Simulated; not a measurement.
**CrO2: a trial structure relaxed**

Aim: relax a trial structure of CrO2 and see where it ends.

Computed with an electronic-structure code (DFT PBE, scalar-relativistic, plane waves, PAW, unless a step's input says otherwise).

2 further runs of the same task are left out: 1 that didn't finish, 1 set aside as unsound or not needed.

## Step 1: The structure to begin with

It takes space group P6/mmm (No. 191, hexagonal). The conventional cell has a = 2.967 Å, b = 2.967 Å, c = 3.295 Å, α = 90.00°, β = 90.00°, γ = 120.00°. Cr (site symmetry 6/mmm) has 12 O at 2.38 Å as nearest neighbours. O (site symmetry -6m2) is surrounded by 3 O at 1.71 Å and 6 Cr at 2.38 Å.

Coordinates:

```xyz
3
Lattice="2.9669 0.0000 0.0000 -1.4834 2.5694 0.0000 0.0000 0.0000 3.2951" Properties=species:S:1:pos:R:3 pbc="T T T"
Cr    0.0000    0.0000    0.0000
O     0.0000    1.7129    1.6475
O     1.4834    0.8565    1.6475
```

Recipe of the guess: species swapped into a database cell of HfB2 (P6/mmm, No. 191), with Cr on the Hf sites and O on the B sites. The dimensions are guesses.

## Step 2: The guess as it stands, on a coarse mesh

input.yaml reads:

```yaml
crystal:
  lattice:
    - [2.96688494, 0.0, 0.0]
    - [-1.48344247, 2.56939772, 0.0]
    - [0.0, 0.0, 3.29507988]
  atoms:
    - { symbol: Cr, position: [0.0, 0.0, 0.0], spin: 3.0 }
    - { symbol: O, position: [0.33333333, 0.66666667, 0.5] }
    - { symbol: O, position: [0.66666667, 0.33333333, 0.5] }
basis:
  ecutwfc: 420
kpoints:
  mp_grid: { grid: [6, 6, 6] }
hamiltonian:
  xc: pbe
scf:
  occupations: { method: gaussian, width: 0.1 }
  lower_state_search: "off"
output:
  forces: true
  stress: true
  eigenvalues: true
  populations: true
magnetization:
  spin_polarized: true
```

Launch:

```bash
> dft run input.yaml --threads 1 --pin off --max-ram 2048MiB --backend cpu --events-out ev --progress --plain --runs-dir out
```

What it wrote (excerpt; [...] marks lines left out):

```text
Warning: RAYON_NUM_THREADS=1 ignored (pool sized by the plan → 1); use --threads N
[...]
Pseudopotentials: kind: paw
Pseudopotential: Cr, paw, valence charge 14, recommended cutoff 420 eV (normal), Cr.paw
Pseudopotential: O, paw, valence charge 6, recommended cutoff 420 eV (normal), O.paw
Functional definition: PBE
[...]
Crystal: 3 atoms, lattice volume = 25.119 Å³
Basis set: ecut = 420 eV, 479 PW (Γ), exchange–correlation on 40×40×48 points (8 copies of the dense FFT grid, shifted against one another)
Bands: 19, of which v1, the nominal top of the filled ones, is band 13 counted from 1 (12 counted from 0)
Symmetry: 24 space group operations
Space group: P6/mmm (ITA 191), of the structure as read, at distance tolerance 2.9e-5 Å
Magnetic group: BNS 191.233 (UNI 1463), of the structure as read, at distance tolerance 2.9e-5 Å
k-points: 28 of 216
[...]
Starting moments: Σ|m| = 3 μB on 1 of 3 sites
[...]
SCF iter   1: F=—  HF=-4507.567004 eV  |F-HF|=—  |Δ(HF+E_count)|=         —  Δρ=2.36e-1 (↑2.36e-1 ↓1.60e-1)  dr2=4.68e1  dr2_m=7.73e-1  M=3.406 μB ∫|m|=3.407 μB  β_m=0.30  ethr=3.10e-3  ⟨swp⟩=4.3  Hψ=4071  notcnv=0
[...]
spin-set hold released at iteration 3 (the charge has settled, or the pull on large starting moments outlasts its swing): the magnetisation degrees of freedom join the quasi-Newton model from the next iteration; the mixer history was flushed
[...]
SCF converged after 13 iterations
an eigenvalue changed by more than its tolerance at an iteration that met the thresholds in force, so the SCF went on 1 time: the last check found none over its tolerance
Magnetization: 3.6954 μB (14.8477 up, 11.1523 down)
Absolute magnetization: 4.0140 μB (∫|ρ↑−ρ↓|, with the PAW one-centre terms)
Spin contamination: 0.2298 ħ² per cell (⟨S²⟩ above its minimum at these occupations)
Per-site moments (μB) at R_I (Å): [(3.3445642372389583, 0.980373161614959), (-0.06729144883004394, 0.7065843741200022), (-0.06729144883004394, 0.7065843741200022)]
Free energy (F): -4503.621342 eV
[...]
E sigma→0 (E₀):  -4503.616214 eV
Entropy (-TS):   -0.010256 eV (-3.419 meV/atom)
Fermi energy:    15.141182 eV
[...]
--- Forces (eV/Å), atoms counted from 1 ---
  atom   1  Cr     0.00000000    -0.00000000     0.00000000
  atom   2  O     -0.00000000    -0.00000000    -0.00000000
  atom   3  O     -0.00000000     0.00000000     0.00000000
[...]
--- Stress (GPa, compression-positive) ---
      106.204490       0.000000      -0.000000
        0.000000     106.204490       0.000000
       -0.000000       0.000000     -20.798653
  P = ⅓ Tr σ = 63.8701 GPa (638.701 kbar)
--- Band table (eV; the first three rows and the last of 56) ---
  k-point 0 ↑: bands = ["-57.7676", "-29.1411", "-29.1093", "-29.1093", "-9.4034", "1.0908", "7.3064", "7.3064", "7.3148", "11.1888", "13.9401", "13.9401", "13.9492", "14.2754", "14.2754", "14.4083", "14.4083", "16.0391", "29.7058"]
[...]
--- Löwdin populations: 3 sites ---
  site symbol       q [e]    m [muB]
     0     Cr     13.0910     3.7998
     1      O      6.3962    -0.0628
     2      O      6.3962    -0.0628
  spilling = 0.004480 (of n_electrons = 26.000000)
```

Run time: 3.5 s. Hardware: 1 thread of Arm Neoverse V1, shared host; peak memory 0.27 GiB.

By site:

```
atom  moment in the atom's sphere (μB)  Löwdin electrons
 Cr1                              3.34             13.09
  O2                             -0.07              6.40
  O3                             -0.07              6.40
```

Read-out: pressure 63.9 GPa, largest force 0.00 eV/Å, gap on this mesh none (metal). A guess like this is first relaxed loosely on the coarse mesh.

## Step 3: Rough relaxation on the coarse mesh

Edit input.yaml of step 2 so:

```diff
@@ -25 +25,6 @@
   spin_polarized: true
+relax:
+  adjacent_minimum: "off"
+  f_tol: 0.04
+  max_steps: 70
+  cell: { stress_tol: 0.4 }
```

Launch:

```bash
> dft run input.yaml --threads 1 --pin off --max-ram 2048MiB --backend cpu --events-out ev --progress --plain --runs-dir out
```

What it wrote:

```text
Warning: RAYON_NUM_THREADS=1 ignored (pool sized by the plan → 1); use --threads N
Engine: dft, aarch64-unknown-linux-gnu
[... 4 set-up lines as earlier in the session ...]
  parameter kappa = 0.804
  parameter beta = 0.06672455060314922
  exchange = pbe_x(kappa = kappa, mu = beta*pi^2/3)
  correlation = pbe_c(beta = beta)
Crystal: 3 atoms, lattice volume = 25.119 Å³
Basis set: ecut = 420 eV, 479 PW (Γ), exchange–correlation on 40×40×48 points (8 copies of the dense FFT grid, shifted against one another)
Bands: 19, of which v1, the nominal top of the filled ones, is band 13 counted from 1 (12 counted from 0)
[... 2 set-up lines as earlier in the session ...]
Magnetic group: BNS 191.233 (UNI 1463), of the structure as read, at distance tolerance 2.9e-5 Å
k-points: 28 of 216
Non-local potential: Cr, projectors of the file, l = 0: 3, l = 1: 2, l = 2: 3, l = 3: 1
Non-local potential: O, projectors of the file, l = 0: 2, l = 1: 2, l = 2: 1
PAW form: soft (Blöchl's): semilocal exchange-correlation on the pseudo side does not see the compensation charge
PAW one-centre angular grid: Cr, 590 points (default); XC on 64 Gauss nodes
PAW one-centre angular grid: O, 110 points (default); XC on 64 Gauss nodes
Initial density: superposition of atomic densities (chi_scale 0.1, normalization cell, long waves kept (reshape's long-wave potential 0.01 eV rms))
Starting moments: Σ|m| = 3 μB on 1 of 3 sites
Initial wavefunctions: pseudopotential atomic-orbital guess
Functional: x = pbe(κ = 0.804, μ = 0.2195149727645171), c = pbe(β = 0.06672455060314922)
SCF iter   1: F=—  HF=-4507.567004 eV  |F-HF|=—  |Δ(HF+E_count)|=         —  Δρ=2.36e-1 (↑2.36e-1 ↓1.60e-1)  dr2=4.68e1  dr2_m=7.73e-1  M=3.406 μB ∫|m|=3.407 μB  β_m=0.30  ethr=3.10e-3  ⟨swp⟩=4.3  Hψ=4071  notcnv=0
preconditioner: auto → none  [metal: Δε(μ)=0.020 eV  Ē_g=10.990 eV  σ=0.100 eV  W_gap=0.11  n_scr=8 (ndim 8)  ℏωp=31.4 eV  f_vac=0.000  D(μ)=4.99/eV (n_scr^D=84)  sad-step TF]
SCF iter   2: F=—  HF=-4504.287224 eV  |F-HF|=—  |Δ(HF+E_count)|=    3.28e0  Δρ=1.18e-1 (↑1.18e-1 ↓1.02e-1)  dr2=1.11e1  dr2_m=8.06e-2  M=2.771 μB ∫|m|=2.834 μB  β_m=0.30  ethr=3.10e-3  ⟨swp⟩=3.0  Hψ=2751  notcnv=0  defer=32
SCF iter   3: F=—  HF=-4503.387475 eV  |F-HF|=—  |Δ(HF+E_count)|=   9.00e-1  Δρ=5.12e-2 (↑4.60e-2 ↓5.12e-2)  dr2=1.08e-1  dr2_m=4.81e-1  M=3.539 μB ∫|m|=3.580 μB  β_m=0.30  ethr=3.10e-3  ⟨swp⟩=2.4  Hψ=2406  notcnv=0  defer=40
Mixer restart at iter 3: flushing history
spin-set hold released at iteration 3 (the charge has settled, or the pull on large starting moments outlasts its swing): the magnetisation degrees of freedom join the quasi-Newton model from the next iteration; the mixer history was flushed
SCF iter   4: F=—  HF=-4503.461498 eV  |F-HF|=—  |Δ(HF+E_count)|=   7.40e-2  Δρ=3.97e-2 (↑3.78e-2 ↓3.97e-2)  dr2=3.96e-2  dr2_m=3.19e-1  M=3.580 μB ∫|m|=3.653 μB  β_m=0.65  ethr=4.15e-4  ⟨swp⟩=2.0  Hψ=1751  notcnv=0  defer=40
SCF iter   5: F=—  HF=-4503.625900 eV  |F-HF|=—  |Δ(HF+E_count)|=   1.64e-1  Δρ=9.65e-3 (↑9.65e-3 ↓4.71e-3)  dr2=3.16e-2  dr2_m=3.79e-3  M=3.689 μB ∫|m|=3.932 μB  β_m=0.62  ethr=1.52e-4  ⟨swp⟩=2.2  Hψ=2071  notcnv=0  defer=40
SCF iter   6: F=—  HF=-4503.639405 eV  |F-HF|=—  |Δ(HF+E_count)|=   1.35e-2  Δρ=1.75e-2 (↑1.75e-2 ↓9.08e-3)  dr2=2.06e-1  dr2_m=6.29e-3  M=3.691 μB ∫|m|=3.844 μB  β_m=0.42  ethr=1.22e-4  ⟨swp⟩=2.0  Hψ=2037  notcnv=0  defer=41  recentre
SCF iter   7: F=—  HF=-4503.623775 eV  |F-HF|=—  |Δ(HF+E_count)|=   1.56e-2  Δρ=1.24e-2 (↑1.24e-2 ↓2.29e-3)  dr2=5.19e-2  dr2_m=8.17e-3  M=3.715 μB ∫|m|=3.994 μB  β_m=0.38  ethr=1.22e-4  ⟨swp⟩=2.2  Hψ=1865  notcnv=0  defer=43
SCF iter   8: F=—  HF=-4503.620865 eV  |F-HF|=—  |Δ(HF+E_count)|=   2.91e-3  Δρ=4.30e-3 (↑4.30e-3 ↓1.00e-3)  dr2=3.76e-3  dr2_m=1.50e-3  M=3.701 μB ∫|m|=3.988 μB  β_m=0.69  ethr=1.22e-4  ⟨swp⟩=1.1  Hψ=1256  notcnv=0  defer=43
SCF iter   9: F=—  HF=-4503.621575 eV  |F-HF|=—  |Δ(HF+E_count)|=   7.10e-4  Δρ=2.54e-3 (↑2.54e-3 ↓4.82e-4)  dr2=2.52e-3  dr2_m=2.85e-4  M=3.697 μB ∫|m|=4.018 μB  β_m=0.71  ethr=1.45e-5  ⟨swp⟩=1.7  Hψ=1167  notcnv=0  defer=43
SCF iter  10: F=—  HF=-4503.621367 eV  |F-HF|=—  |Δ(HF+E_count)|=   2.08e-4  Δρ=2.41e-4 (↑2.41e-4 ↓2.13e-4)  dr2=3.89e-5  dr2_m=3.75e-6  M=3.695 μB ∫|m|=4.012 μB  β_m=0.75  ethr=9.68e-6  ⟨swp⟩=1.0  Hψ=1021  notcnv=0  defer=43
SCF iter  11: F=—  HF=-4503.621341 eV  |F-HF|=—  |Δ(HF+E_count)|=   2.53e-5  Δρ=6.43e-5 (↑6.43e-5 ↓2.99e-5)  dr2=1.44e-6  dr2_m=2.60e-7  M=3.695 μB ∫|m|=4.010 μB  β_m=0.88  ethr=1.50e-7  ⟨swp⟩=1.2  Hψ=1037  notcnv=0  defer=43
iter 12 did not close the SCF: its close was put off until two iterations running show no level that it waits for move by more than its bar (scf_convergence_deferred on its scf_iter line)
SCF iter  12: F=-4503.621342 eV  HF=-4503.621342 eV  |F-HF|=3.15e-8  |Δ(HF+E_count)|=   2.51e-7  Δρ=1.05e-5 (↑1.05e-5 ↓3.31e-6)  dr2=3.97e-8  dr2_m=6.61e-9  M=3.695 μB ∫|m|=4.010 μB  β_m=0.92  ethr=3.85e-10  ⟨swp⟩=5.1  Hψ=4153  notcnv=0
iter 13 did not close the SCF: its close was put off until two iterations running show no level that it waits for move by more than its bar (scf_convergence_deferred on its scf_iter line)
SCF iter  13: F=-4503.621342 eV  HF=-4503.621342 eV  |F-HF|=8.00e-10  |Δ(HF+E_count)|=  7.33e-10  Δρ=2.40e-6 (↑2.40e-6 ↓9.09e-7)  dr2=1.19e-9  dr2_m=5.15e-10  M=3.695 μB ∫|m|=4.010 μB  β_m=0.91  ethr=1.53e-10  ⟨swp⟩=2.0  Hψ=2636  notcnv=0
SCF iter  14: F=-4503.621342 eV  HF=-4503.621342 eV  |F-HF|=1.46e-11  |Δ(HF+E_count)|=  1.06e-10  Δρ=3.47e-7 (↑3.47e-7 ↓1.27e-7)  dr2=1.65e-11  dr2_m=1.07e-11  M=3.695 μB ∫|m|=4.010 μB  ethr=4.57e-12  ⟨swp⟩=1.0  Hψ=2463  notcnv=0
SCF 1 converged in 14 iterations: F = -4503.621342 eV  dr2 = 1.65e-11
relax step   1: F+E_penalty+E_count = -4503.62134171 eV  Δ(F+E_penalty+E_count) = +0.000e0 eV  max|allowed force component| = 3.701e-17 eV/Å  Δτ_max = 0.0000 Å  P = +63.870 GPa  Ω = 25.119 Å³  (14 SCF iters, dr2 threshold 1.00e-7 eV, accepted)
[... from here on, the SCF cycles and remarks between the steps are left out ...]
relax step   2: F+E_penalty+E_count = -4505.02316233 eV  Δ(F+E_penalty+E_count) = -1.402e0 eV  max|allowed force component| = 4.441e-16 eV/Å  Δτ_max = 0.0000 Å  P = +33.894 GPa  Ω = 27.013 Å³  energy of the carried Pulay correction = -8.373e-3 eV  (10 SCF iters, dr2 threshold 3.00e-7 eV, accepted)
relax step   3: F+E_penalty+E_count = -4506.05218681 eV  Δ(F+E_penalty+E_count) = -1.029e0 eV  max|allowed force component| = 1.357e-16 eV/Å  Δτ_max = 0.0000 Å  P = +13.171 GPa  Ω = 28.183 Å³  energy of the carried Pulay correction = -1.226e-2 eV  (11 SCF iters, dr2 threshold 3.00e-7 eV, accepted)
relax step   4: F+E_penalty+E_count = -4506.56767595 eV  Δ(F+E_penalty+E_count) = -5.155e-1 eV  max|allowed force component| = 2.128e-16 eV/Å  Δτ_max = 0.0000 Å  P = +0.638 GPa  Ω = 28.315 Å³  energy of the carried Pulay correction = -1.143e-2 eV  (10 SCF iters, dr2 threshold 3.00e-7 eV, accepted)
relax step   5: F+E_penalty+E_count = -4506.82126211 eV  Δ(F+E_penalty+E_count) = -2.536e-1 eV  max|allowed force component| = 1.480e-16 eV/Å  Δτ_max = 0.0000 Å  P = -0.014 GPa  Ω = 27.361 Å³  energy of the carried Pulay correction = -5.795e-3 eV  (9 SCF iters, dr2 threshold 3.00e-7 eV, accepted)
relax step   6: F+E_penalty+E_count = -4506.86009845 eV  Δ(F+E_penalty+E_count) = -3.884e-2 eV  max|allowed force component| = 1.156e-16 eV/Å  Δτ_max = 0.0000 Å  P = +1.058 GPa  Ω = 26.530 Å³  energy of the carried Pulay correction = -9.170e-4 eV  (10 SCF iters, dr2 threshold 3.00e-7 eV, accepted)
relax step   7: F+E_penalty+E_count = -4506.86486996 eV  Δ(F+E_penalty+E_count) = -4.772e-3 eV  max|allowed force component| = 5.042e-16 eV/Å  Δτ_max = 0.0000 Å  P = +0.635 GPa  Ω = 26.799 Å³  energy of the carried Pulay correction = -2.454e-3 eV  (9 SCF iters, dr2 threshold 3.00e-7 eV, accepted)
relax step   8: F+E_penalty+E_count = -4506.86431135 eV  Δ(F+E_penalty+E_count) = +5.586e-4 eV  max|allowed force component| = 5.181e-16 eV/Å  Δτ_max = 0.0000 Å  P = -0.444 GPa  Ω = 26.934 Å³  energy of the carried Pulay correction = -3.120e-3 eV  (7 SCF iters, dr2 threshold 3.00e-7 eV, accepted)
relax step   9: F+E_penalty+E_count = -4506.86459832 eV  Δ(F+E_penalty+E_count) = -2.870e-4 eV  max|allowed force component| = 1.234e-16 eV/Å  Δτ_max = 0.0000 Å  P = -0.032 GPa  Ω = 26.888 Å³  energy of the carried Pulay correction = -2.902e-3 eV  (5 SCF iters, dr2 threshold 3.00e-7 eV, accepted)
relax step  10: F+E_penalty+E_count = -4507.03798571 eV  Δ(F+E_penalty+E_count) = -1.734e-1 eV  max|allowed force component| = 1.234e-16 eV/Å  Δτ_max = 0.0000 Å  P = +7.798 GPa  Ω = 26.888 Å³  stress off target by 1.14e1 GPa  SCF on the basis re-selected at this cell (its energy is not comparable with the rows above)  (9 SCF iters)
relax step  11: F+E_penalty+E_count = -4507.06607939 eV  Δ(F+E_penalty+E_count) = -2.809e-2 eV  max|allowed force component| = 6.168e-16 eV/Å  Δτ_max = 0.0000 Å  P = +2.268 GPa  Ω = 27.596 Å³  energy of the carried Pulay correction = -3.830e-3 eV  (7 SCF iters, dr2 threshold 3.00e-7 eV, accepted)
relax step  12: F+E_penalty+E_count = -4507.06621812 eV  Δ(F+E_penalty+E_count) = -1.387e-4 eV  max|allowed force component| = 1.357e-16 eV/Å  Δτ_max = 0.0000 Å  P = -0.277 GPa  Ω = 27.995 Å³  energy of the carried Pulay correction = -6.521e-3 eV  (9 SCF iters, dr2 threshold 3.00e-7 eV, accepted)
relax step  13: F+E_penalty+E_count = -4507.07323543 eV  Δ(F+E_penalty+E_count) = -7.017e-3 eV  max|allowed force component| = 1.049e-16 eV/Å  Δτ_max = 0.0000 Å  P = -0.138 GPa  Ω = 27.995 Å³  stress off target by 3.23e-1 GPa  SCF on the basis re-selected at this cell (its energy is not comparable with the rows above)  (6 SCF iters)
basis re-selected at this cell: Δ(F+E_penalty+E_count) = -7.017e-3 eV, ΔP = +0.139 GPa vs the last step (what re-selecting the basis moved, of the pressure what is left beyond the Pulay correction that the steps carried, after the strain that the cell walked since its last selection, with what the two solves' SCF thresholds leave and, on support functions, any second-order correction that the steps lacked; it is no measure of the basis error at this ecutwfc). This SCF's stress stands 3.23e-1 GPa from its target on what of the cell is left free (relax.cell.stress_tol is 4.00e-1 GPa) and its largest allowed force component is 1.05e-16 eV/Å (relax.f_tol is 4.00e-2 eV/Å): within both
SCF converged after 6 iterations
Magnetization: 2.8242 μB (14.4121 up, 11.5879 down)
Absolute magnetization: 3.9009 μB (∫|ρ↑−ρ↓|, with the PAW one-centre terms)
Spin contamination: 0.3139 ħ² per cell (⟨S²⟩ above its minimum at these occupations)
Per-site moments (μB) at R_I (Å): [(3.0257652944303053, 0.9949920914053025), (-0.2594835101531076, 0.8289507025968913), (-0.25948351015310755, 0.8289507025968913)]
Free energy (F): -4507.073235 eV
Harris-Foulkes:  -4507.073235 eV  (|F-HF|=5.75e-9)
Internal energy: -4507.061378 eV  (E = F + TS)
E sigma→0 (E₀):  -4507.067307 eV
Entropy (-TS):   -0.011857 eV (-3.952 meV/atom)
Fermi energy:    12.051460 eV
--- Per-component energies (eV) ---
  E_band       = -206.793852
  E_kinetic    = 683.836358
  E_local      = -1867.680133  (includes V_loc(G=0)·N_el)
  E_nonlocal   = 179.497408
  E_hartree    = 734.859675
  E_xc         = -283.691865
  E_vxc        = -361.683383  (∫ρ·V_xc dr)
  E_paw        = -1510.987730  (= ΣΔE_a)
  E_vpaw       = -310.488370  (= ΣTr[D̂ρ^β])
  E_aug_tail   = 0.004861  (compensation charges beyond the density's cutoff)
  E_ewald      = -2442.899952
  E_smearing   = -0.011857  (= −TS)
  E_closure    = 0.000000  (closes the sum)
  Σ components = -4507.073235   (vs F -4507.073235, Δ=0.00e0)
--- Forces (eV/Å), atoms counted from 1 ---
  atom   1  Cr     0.00000000    -0.00000000     0.00000000
  atom   2  O     -0.00000000    -0.00000000    -0.00000000
  atom   3  O      0.00000000     0.00000000     0.00000000
  max |Σ_I F_I| component: 9.25e-17 eV/Å
--- Stress (GPa, compression-positive) ---
       -0.045110      -0.000000       0.000000
       -0.000000      -0.045110      -0.000000
        0.000000      -0.000000      -0.323426
  P = ⅓ Tr σ = -0.1379 GPa (-1.379 kbar)
--- Band table (eV; the first three rows and the last of 56) ---
  k-point 0 ↑: bands = ["-61.2408", "-32.5335", "-32.5335", "-32.4773", "-8.7218", "-3.3104", "5.8693", "5.8693", "8.6994", "9.2282", "10.7809", "10.7809", "11.4925", "11.4925", "11.9855", "12.1425", "12.1425", "15.1269", "26.3573"]
  k-point 1 ↑: bands = ["-61.2320", "-32.5534", "-32.5259", "-32.5259", "-8.4989", "-3.1921", "6.1497", "6.1497", "7.3958", "9.7064", "9.7508", "9.7508", "11.4446", "11.8356", "11.8356", "12.5423", "12.5423", "16.4439", "26.1713"]
  k-point 2 ↑: bands = ["-61.2144", "-32.7038", "-32.5107", "-32.5107", "-8.0076", "-2.9413", "5.2314", "6.8448", "6.8448", "8.7898", "8.7898", "10.4296", "11.0723", "11.0723", "11.2925", "13.5640", "13.5640", "18.2536", "24.3548"]
  k-point 27 ↓: bands = ["-57.7990", "-29.3640", "-29.1997", "-29.1997", "-6.2274", "-6.2274", "5.1000", "6.8132", "6.8132", "8.8084", "8.8084", "13.0671", "14.6460", "14.6460", "14.7883", "14.7883", "14.9930", "20.6829", "21.5687"]
--- Relaxed structure (11 steps of the walk, 11 accepted, 2 SCFs on fresh bases) ---
  F+E_penalty+E_count = -4507.07323543 eV   max|allowed force component| = 1.049e-16 eV/Å   (the final SCF, on the basis selected at the relaxed cell)
  cell:  # Å, volume = 27.9950 Å³
    - [3.4806902639217796, 3.7257508507905414e-32, -1.5608644192707482e-33]
    - [-1.7403451319608898, 3.0143661912614235, -8.113036565513311e-19]
    - [-1.733526259194715e-33, -1.0404424080501172e-18, 2.6682088967280784]
  atoms:
    - { symbol: Cr, position: [7.306419715968872e-34, 4.965866421544413e-34, 1.8546030753437107e-68] }
    - { symbol: O, position: [0.33333333333333326, 0.6666666666666665, 0.49999999999999994] }
    - { symbol: O, position: [0.6666666666666666, 0.33333333333333326, 0.49999999999999994] }
--- Löwdin populations: 3 sites ---
  site symbol       q [e]    m [muB]
     0     Cr     12.8574     3.3185
     1      O      6.5089    -0.2684
     2      O      6.5089    -0.2684
  spilling = 0.004803 (of n_electrons = 26.000000)
```

It took 32 s on 1 thread of Arm Neoverse V1, shared host; peak memory 0.28 GiB.

Relaxation path:

```csv
step,E - E(step 1) (eV/cell),largest force component (eV/Å),pressure (GPa),volume (Å³)
1,0.0000,0.0000,63.87,25.12
2,-1.4018,0.0000,33.89,27.01
3,-2.4308,0.0000,13.17,28.18
4,-2.9463,0.0000,0.64,28.31
5,-3.1999,0.0000,-0.01,27.36
6,-3.2388,0.0000,1.06,26.53
7,-3.2435,0.0000,0.63,26.80
8,-3.2430,0.0000,-0.44,26.93
9,-3.2433,0.0000,-0.03,26.89
10,-3.4166,0.0000,7.80,26.89
11,-3.4447,0.0000,2.27,27.60
12,-3.4449,0.0000,-0.28,28.00
13,-3.4519,0.0000,-0.14,28.00
```

Step 1 is the start. Steps 10, 13 each repeat the geometry before them on a plane-wave basis chosen anew, so the energy can jump there without any move.

|  | before | after | change |
| --- | --- | --- | --- |
| a (Å) | 2.967 | 3.481 | +17.3 % |
| b (Å) | 2.967 | 3.481 | +17.3 % |
| c (Å) | 3.295 | 2.668 | -19.0 % |
| volume (Å³/atom) | 8.37 | 9.33 | +11.5 % |
| shortest distance (Å) | 1.713 | 2.010 | +17.3 % |
| space group (0.01 Å) | P6/mmm | P6/mmm | same |

Forces and stress were held to the start's 24 operations: a distortion of lower symmetry was not tested.

Site by site:

```
atom  moment in the atom's sphere (μB)  Löwdin electrons
 Cr1                              3.03             12.86
  O2                             -0.26              6.51
  O3                             -0.26              6.51
```

(Part 1 of 2 ends here.)
